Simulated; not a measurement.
# AlGaHCl (singlet): correlated methods under varied settings at a displaced geometry (v1)

What do other methods and options give for AlGaHCl (singlet) at this geometry, and how long do they take?

The runs use an electronic-structure code, Gaussian basis; the settings change from run to run.

13 further runs of the same task are left out: 9 that didn't finish, 4 set aside as unsound or not needed.

**1. The geometry**

The geometry is a PBE0/def2-TZVP stationary point (not a proven minimum) with its atoms shifted at random (size 0.040 Å). No spin-orbit coupling is included. The filled d shell of Ga may be among the frozen orbitals whatever the setting's name suggests; the logs give the count.

4 atoms, charge 0, spin multiplicity 1.

Atoms are counted from 1 here; the program's logs count them from 0.

Bond lengths: Al1–Ga2 2.697 Å, Al1–H4 1.780 Å, Ga2–Cl3 2.247 Å. Angles: Ga2–Al1–H4 49.5°, Al1–Ga2–Cl3 146.2°.

**2. HF/cc-pVDZ**

in.yaml reads:

```yaml
crystal:
  periodic: [false, false, false]
  atoms:
    - {symbol: Al, position_ang: [-0.011690, 0.323238, 2.638506]}
    - {symbol: Ga, position_ang: [-0.012524, -0.347032, 0.026259]}
    - {symbol: Cl, position_ang: [0.035440, 0.398196, -2.093323]}
    - {symbol: H, position_ang: [-0.067336, 1.346669, 1.183340]}
basis:
  gaussian: {orbitals: cc-pVDZ, fitting: {mean_field: def2-universal-jkfit}}
magnetization: {spin_polarized: false}
hamiltonian: {xc: hf}
output: {orbitals: {seedname: orbitals}}
```

Command:

```console
> dft run in.yaml --threads 1 --pin off --events-out ev --progress --plain --max-ram 2393MiB
```

Log:

```text
Functional definition: HF
  name "HF"
  cite "Fock, Z. Phys. 61, 126 (1930) doi:10.1007/BF01340294"
  parent pbe
  exchange = exact_x
  correlation = 0
540 factors; integrals over basis functions are off by at most 4.3e-1 eV
mean field evaluation 1: about -71435.3435 eV, gradient 1.5e1 eV
mean field evaluation 2: about -71436.3100 eV, gradient 6.8e0 eV
mean field evaluation 4: about -71436.4793 eV, gradient 3.7e-1 eV
mean field -71436.48174967 eV, -2625.2422829138 hartree, gradient 2.7e-5 eV, S^2 0.000000; 0 other end points of the search recorded, 0 dependent functions left out
reference -71436.48174967 eV, -2625.2422829138 hartree; 31, 31 occupied and 37, 37 virtual orbitals, 540 factors
Total energy: -71436.48174967 eV, -2625.2422829138 hartree
```

Wall time 0.48 s (1 thread of Arm Neoverse V1, shared host).

**3. BCCD on RHF/cc-pVDZ**

in.yaml: that of step 2 with these lines changed.

```diff
@@ -8,5 +8,6 @@
 basis:
-  gaussian: {orbitals: cc-pVDZ, fitting: {mean_field: def2-universal-jkfit}}
+  gaussian: {orbitals: cc-pVDZ}
 magnetization: {spin_polarized: false}
-hamiltonian: {xc: hf}
-output: {orbitals: {seedname: orbitals}}
+hamiltonian: {pseudopotentials: {relativity: scalar}}
+correlation: {method: bccd, electrons: outside_noble_gas}
+scf: {omitted_lower_state_checks: [cluster_reference]}
```

Launched as before.

Log (excerpt; [...] marks lines left out):

```text
Functional definition: HF
  name "HF"
  cite "Fock, Z. Phys. 61, 126 (1930) doi:10.1007/BF01340294"
  parent pbe
[...]
741 factors; integrals over basis functions are off by at most 1.2e-3 eV
[...]
mean field -71890.24902642 eV, -2641.9179227600 hartree, gradient 1.5e-6 eV, S^2 0.000000; 0 other end points of the search recorded, 0 dependent functions left out; unrestricted orbitals would lower it
24 core orbitals not correlated: weight in the atoms' cores, before any rotation towards them, 0.990 or more for the frozen orbitals, at most 0.012 for the correlated occupied ones
reference -71890.24902642 eV, -2641.9179227600 hartree; 7, 7 occupied and 37, 37 virtual orbitals, 741 factors
second order -6.57093174 eV of doubles, -0.00000000 eV of singles
cycle   1  -7.32332763 eV  change   -7.5e-1 eV  update   9.1e-2
[...]
cycle  11  -7.64505840 eV  change    8.4e-6 eV  update   1.0e-5
Total energy: -71897.89408482 eV, -2642.1988734742 hartree
Relativity: scalar
Checks for a lower state left out: cluster_reference
```

Run time: 1.8 s. Hardware: 1 thread of Arm Neoverse V1, shared host.

From the report: correlation -7.6451 eV; largest double amplitude 0.08.

**4. BCCD on RHF/cc-pVDZ**

in.yaml: that of step 3 with these lines changed.

```diff
@@ -10,4 +10,3 @@
 magnetization: {spin_polarized: false}
-hamiltonian: {pseudopotentials: {relativity: scalar}}
-correlation: {method: bccd, electrons: outside_noble_gas}
-scf: {omitted_lower_state_checks: [cluster_reference]}
+hamiltonian: {pseudopotentials: {relativity: none}}
+correlation: {method: bccd, electrons: valence}
```

Launched as before.

Log (excerpt; [...] marks lines left out):

```text
Functional definition: HF
  name "HF"
  cite "Fock, Z. Phys. 61, 126 (1930) doi:10.1007/BF01340294"
  parent pbe
[...]
742 factors; integrals over basis functions are off by at most 1.2e-3 eV
[...]
mean field -71436.48400598 eV, -2625.2423658318 hartree, gradient 1.6e-6 eV, S^2 0.000000; 0 other end points of the search recorded, 0 dependent functions left out; unrestricted orbitals would lower it
19 core orbitals not correlated: weight in the atoms' cores, before any rotation towards them, 1.000 or more for the frozen orbitals, at most 0.000 for the correlated occupied ones
reference -71436.48400598 eV, -2625.2423658318 hartree; 12, 12 occupied and 37, 37 virtual orbitals, 742 factors
second order -7.07371018 eV of doubles, -0.00000000 eV of singles
cycle   1  -7.80343788 eV  change   -7.3e-1 eV  update   9.5e-2
[...]
cycle  10  -8.15072777 eV  change    1.6e-5 eV  update   2.2e-5
Total energy: -71444.63473375 eV, -2625.5418995526 hartree
```

Run time: 2.6 s. Hardware: 1 thread of Arm Neoverse V1, shared host.

From the report: correlation -8.1507 eV; largest double amplitude 0.08.

**5. CCSD(T) on UHF/cc-pVDZ**

in.yaml: that of step 4 with these lines changed.

```diff
@@ -9,4 +9,5 @@
   gaussian: {orbitals: cc-pVDZ}
-magnetization: {spin_polarized: false}
+magnetization: {spin_polarized: true, initial_magnetization: 0}
 hamiltonian: {pseudopotentials: {relativity: none}}
-correlation: {method: bccd, electrons: valence}
+correlation: {method: ccsd_t, electrons: outside_noble_gas}
+scf: {lower_state_search: off}
```

Launched as before.

Log (excerpt; [...] marks lines left out):

```text
Functional definition: HF
  name "HF"
  cite "Fock, Z. Phys. 61, 126 (1930) doi:10.1007/BF01340294"
  parent pbe
[...]
742 factors; integrals over basis functions are off by at most 1.2e-3 eV
[...]
mean field -71436.48400598 eV, -2625.2423658318 hartree, gradient 3.6e-6 eV, S^2 0.000000; 0 other end points of the search recorded, 0 dependent functions left out
24 core orbitals not correlated: weight in the atoms' cores, before any rotation towards them, 0.991 or more for the frozen orbitals, at most 0.011 for the correlated occupied ones
reference -71436.48400598 eV, -2625.2423658318 hartree; 7, 7 occupied and 37, 37 virtual orbitals, 742 factors
second order -6.56532060 eV of doubles, -0.00000000 eV of singles
cycle   1  -7.30879491 eV  change   -7.4e-1 eV  update   9.1e-2
[...]
cycle  11  -7.65413181 eV  change    4.8e-6 eV  update   9.3e-6
perturbative correction -0.21823912 eV, -0.0080201399 hartree
Total energy: -71444.35637691 eV, -2625.5316701275 hartree
Checks for a lower state left out: stability, starts, cluster_reference, orbital_swaps, neighbouring_geometries, increment
```

Wall time 2.6 s (1 thread of Arm Neoverse V1, shared host).

From the report: ⟨S²⟩ of the determinant 0.000 (pure singlet: 0.00); correlation -7.8724 eV; T1 0.015; largest double amplitude 0.08.

**6. BCCD on RHF/cc-pVDZ**

in.yaml reads:

```yaml
crystal:
  periodic: [false, false, false]
  atoms:
    - {symbol: Al, position_ang: [-0.011690, 0.323238, 2.638506]}
    - {symbol: Ga, position_ang: [-0.012524, -0.347032, 0.026259]}
    - {symbol: Cl, position_ang: [0.035440, 0.398196, -2.093323]}
    - {symbol: H, position_ang: [-0.067336, 1.346669, 1.183340]}
basis:
  gaussian: {orbitals: cc-pVDZ}
magnetization: {spin_polarized: false}
correlation: {method: bccd, electrons: valence}
output: {forces: true}
```

Launched as before.

Log (excerpt; [...] marks lines left out):

```text
Functional definition: HF
  name "HF"
  cite "Fock, Z. Phys. 61, 126 (1930) doi:10.1007/BF01340294"
  parent pbe
[...]
742 factors; integrals over basis functions are off by at most 1.2e-3 eV
[...]
mean field -71436.48400598 eV, -2625.2423658318 hartree, gradient 1.6e-6 eV, S^2 0.000000; 0 other end points of the search recorded, 0 dependent functions left out; unrestricted orbitals would lower it
19 core orbitals not correlated: weight in the atoms' cores, before any rotation towards them, 1.000 or more for the frozen orbitals, at most 0.000 for the correlated occupied ones
reference -71436.48400598 eV, -2625.2423658318 hartree; 12, 12 occupied and 37, 37 virtual orbitals, 742 factors
second order -7.07371018 eV of doubles, -0.00000000 eV of singles
cycle   1  -7.80343788 eV  change   -7.3e-1 eV  update   9.5e-2
[...]
cycle  13  -8.15072148 eV  change   -9.1e-7 eV  update   1.7e-6
[...]
Total energy: -71444.63472746 eV, -2625.5418993215 hartree
Atom 0 at    -0.011690     0.323238     2.638506 Å, force    -0.007175     0.119737     0.150371 eV/Å
Atom 1 at    -0.012524    -0.347032     0.026259 Å, force     0.014405     0.060309    -0.667182 eV/Å
Atom 2 at     0.035440     0.398196    -2.093323 Å, force    -0.013430    -0.138994     0.438832 eV/Å
Atom 3 at    -0.067336     1.346669     1.183340 Å, force     0.006200    -0.041053     0.077978 eV/Å
Dipole moment:    -0.016544    -0.085801     0.570637 e Å
```

Wall time 7.5 s (1 thread of Arm Neoverse V1, shared host).

From the report: correlation -8.1507 eV; largest double amplitude 0.08.

**7. HF/cc-pVDZ**

in.yaml: that of step 6 with these lines changed.

```diff
@@ -10,3 +10,3 @@
 magnetization: {spin_polarized: false}
-correlation: {method: bccd, electrons: valence}
-output: {forces: true}
+hamiltonian: {xc: hf}
+output: {orbitals: {seedname: orbitals}}
```

Launched as before.

Log:

```text
Functional definition: HF
  name "HF"
  cite "Fock, Z. Phys. 61, 126 (1930) doi:10.1007/BF01340294"
  parent pbe
  exchange = exact_x
  correlation = 0
742 factors; integrals over basis functions are off by at most 1.2e-3 eV
mean field evaluation 1: about -71435.3394 eV, gradient 1.5e1 eV
mean field evaluation 2: about -71435.3447 eV, gradient 1.5e1 eV
mean field evaluation 4: about -71436.4594 eV, gradient 1.4e0 eV
mean field evaluation 8: about -71436.4840 eV, gradient 4.9e-4 eV
mean field -71436.48400598 eV, -2625.2423658318 hartree, gradient 2.7e-5 eV, S^2 0.000000; 0 other end points of the search recorded, 0 dependent functions left out
reference -71436.48400598 eV, -2625.2423658318 hartree; 31, 31 occupied and 37, 37 virtual orbitals, 742 factors
Total energy: -71436.48400598 eV, -2625.2423658318 hartree
```

Wall time 1 s (1 thread of Arm Neoverse V1, shared host).

**8. CCSD(T) on UHF/cc-pVDZ**

in.yaml: that of step 7 with these lines changed.

```diff
@@ -9,4 +9,4 @@
   gaussian: {orbitals: cc-pVDZ}
-magnetization: {spin_polarized: false}
-hamiltonian: {xc: hf}
-output: {orbitals: {seedname: orbitals}}
+magnetization: {spin_polarized: true, initial_magnetization: 0}
+correlation: {method: ccsd_t, electrons: outside_noble_gas}
+scf: {lower_state_search: off}
```

Same command.

Log (excerpt; [...] marks lines left out):

```text
Functional definition: HF
  name "HF"
  cite "Fock, Z. Phys. 61, 126 (1930) doi:10.1007/BF01340294"
  parent pbe
[...]
742 factors; integrals over basis functions are off by at most 1.2e-3 eV
[...]
mean field -71436.48400598 eV, -2625.2423658318 hartree, gradient 3.6e-6 eV, S^2 0.000000; 0 other end points of the search recorded, 0 dependent functions left out
24 core orbitals not correlated: weight in the atoms' cores, before any rotation towards them, 0.991 or more for the frozen orbitals, at most 0.011 for the correlated occupied ones
reference -71436.48400598 eV, -2625.2423658318 hartree; 7, 7 occupied and 37, 37 virtual orbitals, 742 factors
second order -6.56532060 eV of doubles, -0.00000000 eV of singles
cycle   1  -7.30879491 eV  change   -7.4e-1 eV  update   9.1e-2
[...]
cycle  11  -7.65413181 eV  change    4.8e-6 eV  update   9.3e-6
perturbative correction -0.21823912 eV, -0.0080201399 hartree
Total energy: -71444.35637691 eV, -2625.5316701275 hartree
Checks for a lower state left out: stability, starts, cluster_reference, orbital_swaps, neighbouring_geometries, increment
```

It took 2.8 s on 1 thread of Arm Neoverse V1, shared host.

From the report: ⟨S²⟩ of the determinant 0.000 (pure singlet: 0.00); correlation -7.8724 eV; T1 0.015; largest double amplitude 0.08.

**9. CISD/6-31G**

in.yaml: that of step 8 with these lines changed.

```diff
@@ -8,5 +8,4 @@
 basis:
-  gaussian: {orbitals: cc-pVDZ}
-magnetization: {spin_polarized: true, initial_magnetization: 0}
-correlation: {method: ccsd_t, electrons: outside_noble_gas}
-scf: {lower_state_search: off}
+  gaussian: {orbitals: 6-31G}
+correlation: {active_space: {ras: {orbitals: [12, 0, 26], electrons: 24, max_holes: 2, max_particles: 2}, fixed_orbitals: true}}
+output: {forces: true}
```

The command is unchanged.

Log (excerpt; [...] marks lines left out):

```text
Functional definition: HF
  name "HF"
  cite "Fock, Z. Phys. 61, 126 (1930) doi:10.1007/BF01340294"
  parent pbe
[...]
563 factors; integrals over basis functions are off by at most 2.0e-4 eV
[...]
mean field -71426.62107930 eV, -2624.8799099615 hartree, gradient 5.9e-6 eV, S^2 0.000000; 0 other end points of the search recorded, 0 dependent functions left out
reference -71426.62107930 eV, -2624.8799099615 hartree; 31, 31 occupied and 26, 26 virtual orbitals, 563 factors
state -71433.69084905 eV, -2625.1397192078 hartree
[...]
Total energy: -71433.69084905 eV, -2625.1397192078 hartree
Atom 0 at    -0.011690     0.323238     2.638506 Å, force     0.003481     0.065431     0.767207 eV/Å
Atom 1 at    -0.012524    -0.347032     0.026259 Å, force    -0.008860    -0.517451    -0.061895 eV/Å
Atom 2 at     0.035440     0.398196    -2.093323 Å, force     0.012036     0.240799    -0.617077 eV/Å
Atom 3 at    -0.067336     1.346669     1.183340 Å, force    -0.006658     0.211220    -0.088235 eV/Å
Dipole moment:    -0.020723    -0.123448     0.831083 e Å
```

Wall time 9 s (1 thread of Arm Neoverse V1, shared host).

From the report: 140,869 determinants.

**10. MP2 on UHF/cc-pVDZ**

in.yaml: that of step 9 with these lines changed.

```diff
@@ -8,4 +8,5 @@
 basis:
-  gaussian: {orbitals: 6-31G}
-correlation: {active_space: {ras: {orbitals: [12, 0, 26], electrons: 24, max_holes: 2, max_particles: 2}, fixed_orbitals: true}}
+  gaussian: {orbitals: cc-pVDZ}
+magnetization: {spin_polarized: true, initial_magnetization: 0}
+correlation: {method: mp2, electrons: outside_noble_gas}
 output: {forces: true}
```

Same command.

Log (excerpt; [...] marks lines left out):

```text
Functional definition: HF
  name "HF"
  cite "Fock, Z. Phys. 61, 126 (1930) doi:10.1007/BF01340294"
  parent pbe
[...]
742 factors; integrals over basis functions are off by at most 1.2e-3 eV
[...]
mean field -71436.48843629 eV, -2625.2425286425 hartree, gradient 1.9e-6 eV, S^2 0.097629; 8 other end points of the search recorded, 0 dependent functions left out
24 core orbitals not correlated: weight in the atoms' cores, before any rotation towards them, 0.991 or more for the frozen orbitals, at most 0.011 for the correlated occupied ones
reference -71436.48843629 eV, -2625.2425286425 hartree; 7, 7 occupied and 37, 37 virtual orbitals, 742 factors
second order -6.49739049 eV of doubles, -0.00000000 eV of singles
[...]
Total energy: -71442.98582677 eV, -2625.4813033389 hartree
Atom 0 at    -0.011690     0.323238     2.638506 Å, force     0.004143     0.022042     0.674308 eV/Å
Atom 1 at    -0.012524    -0.347032     0.026259 Å, force     0.005833     0.181088    -0.812758 eV/Å
Atom 2 at     0.035440     0.398196    -2.093323 Å, force    -0.008862    -0.164110     0.343905 eV/Å
Atom 3 at    -0.067336     1.346669     1.183340 Å, force    -0.001114    -0.039019    -0.205455 eV/Å
Dipole moment:    -0.019620    -0.076445     0.481397 e Å
```

It took 7.5 s on 1 thread of Arm Neoverse V1, shared host.

From the report: ⟨S²⟩ of the determinant 0.098 (pure singlet: 0.00).

**11. The runs in one table**

```
                               level         correlated  functions  energy (eV)    time
                          HF/cc-pVDZ                            68  -71436.4817  0.48 s
BCCD on RHF/cc-pVDZ (relativity set)  outside noble gas         68  -71897.8941   1.8 s
                 BCCD on RHF/cc-pVDZ            valence         68  -71444.6347   2.6 s
              CCSD(T) on UHF/cc-pVDZ  outside noble gas         68  -71444.3564   2.6 s
                 BCCD on RHF/cc-pVDZ            valence         68  -71444.6347   7.5 s
                          HF/cc-pVDZ                            68  -71436.4840     1 s
              CCSD(T) on UHF/cc-pVDZ  outside noble gas         68  -71444.3564   2.8 s
                          CISD/6-31G            valence         57  -71433.6908     9 s
                  MP2 on UHF/cc-pVDZ  outside noble gas         68  -71442.9858   7.5 s
```

**12. Outcome**

| quantity | value |
| --- | --- |
| runs | 9 |
| quickest | HF/cc-pVDZ, 0.48 s |
| slowest | CISD/6-31G, 9 s |

In words: Total energies in different bases, with other cores or another treatment of relativity can't be set against each other. CISD/6-31G took 19 times as long as HF/cc-pVDZ; the jobs differ in more than the method.
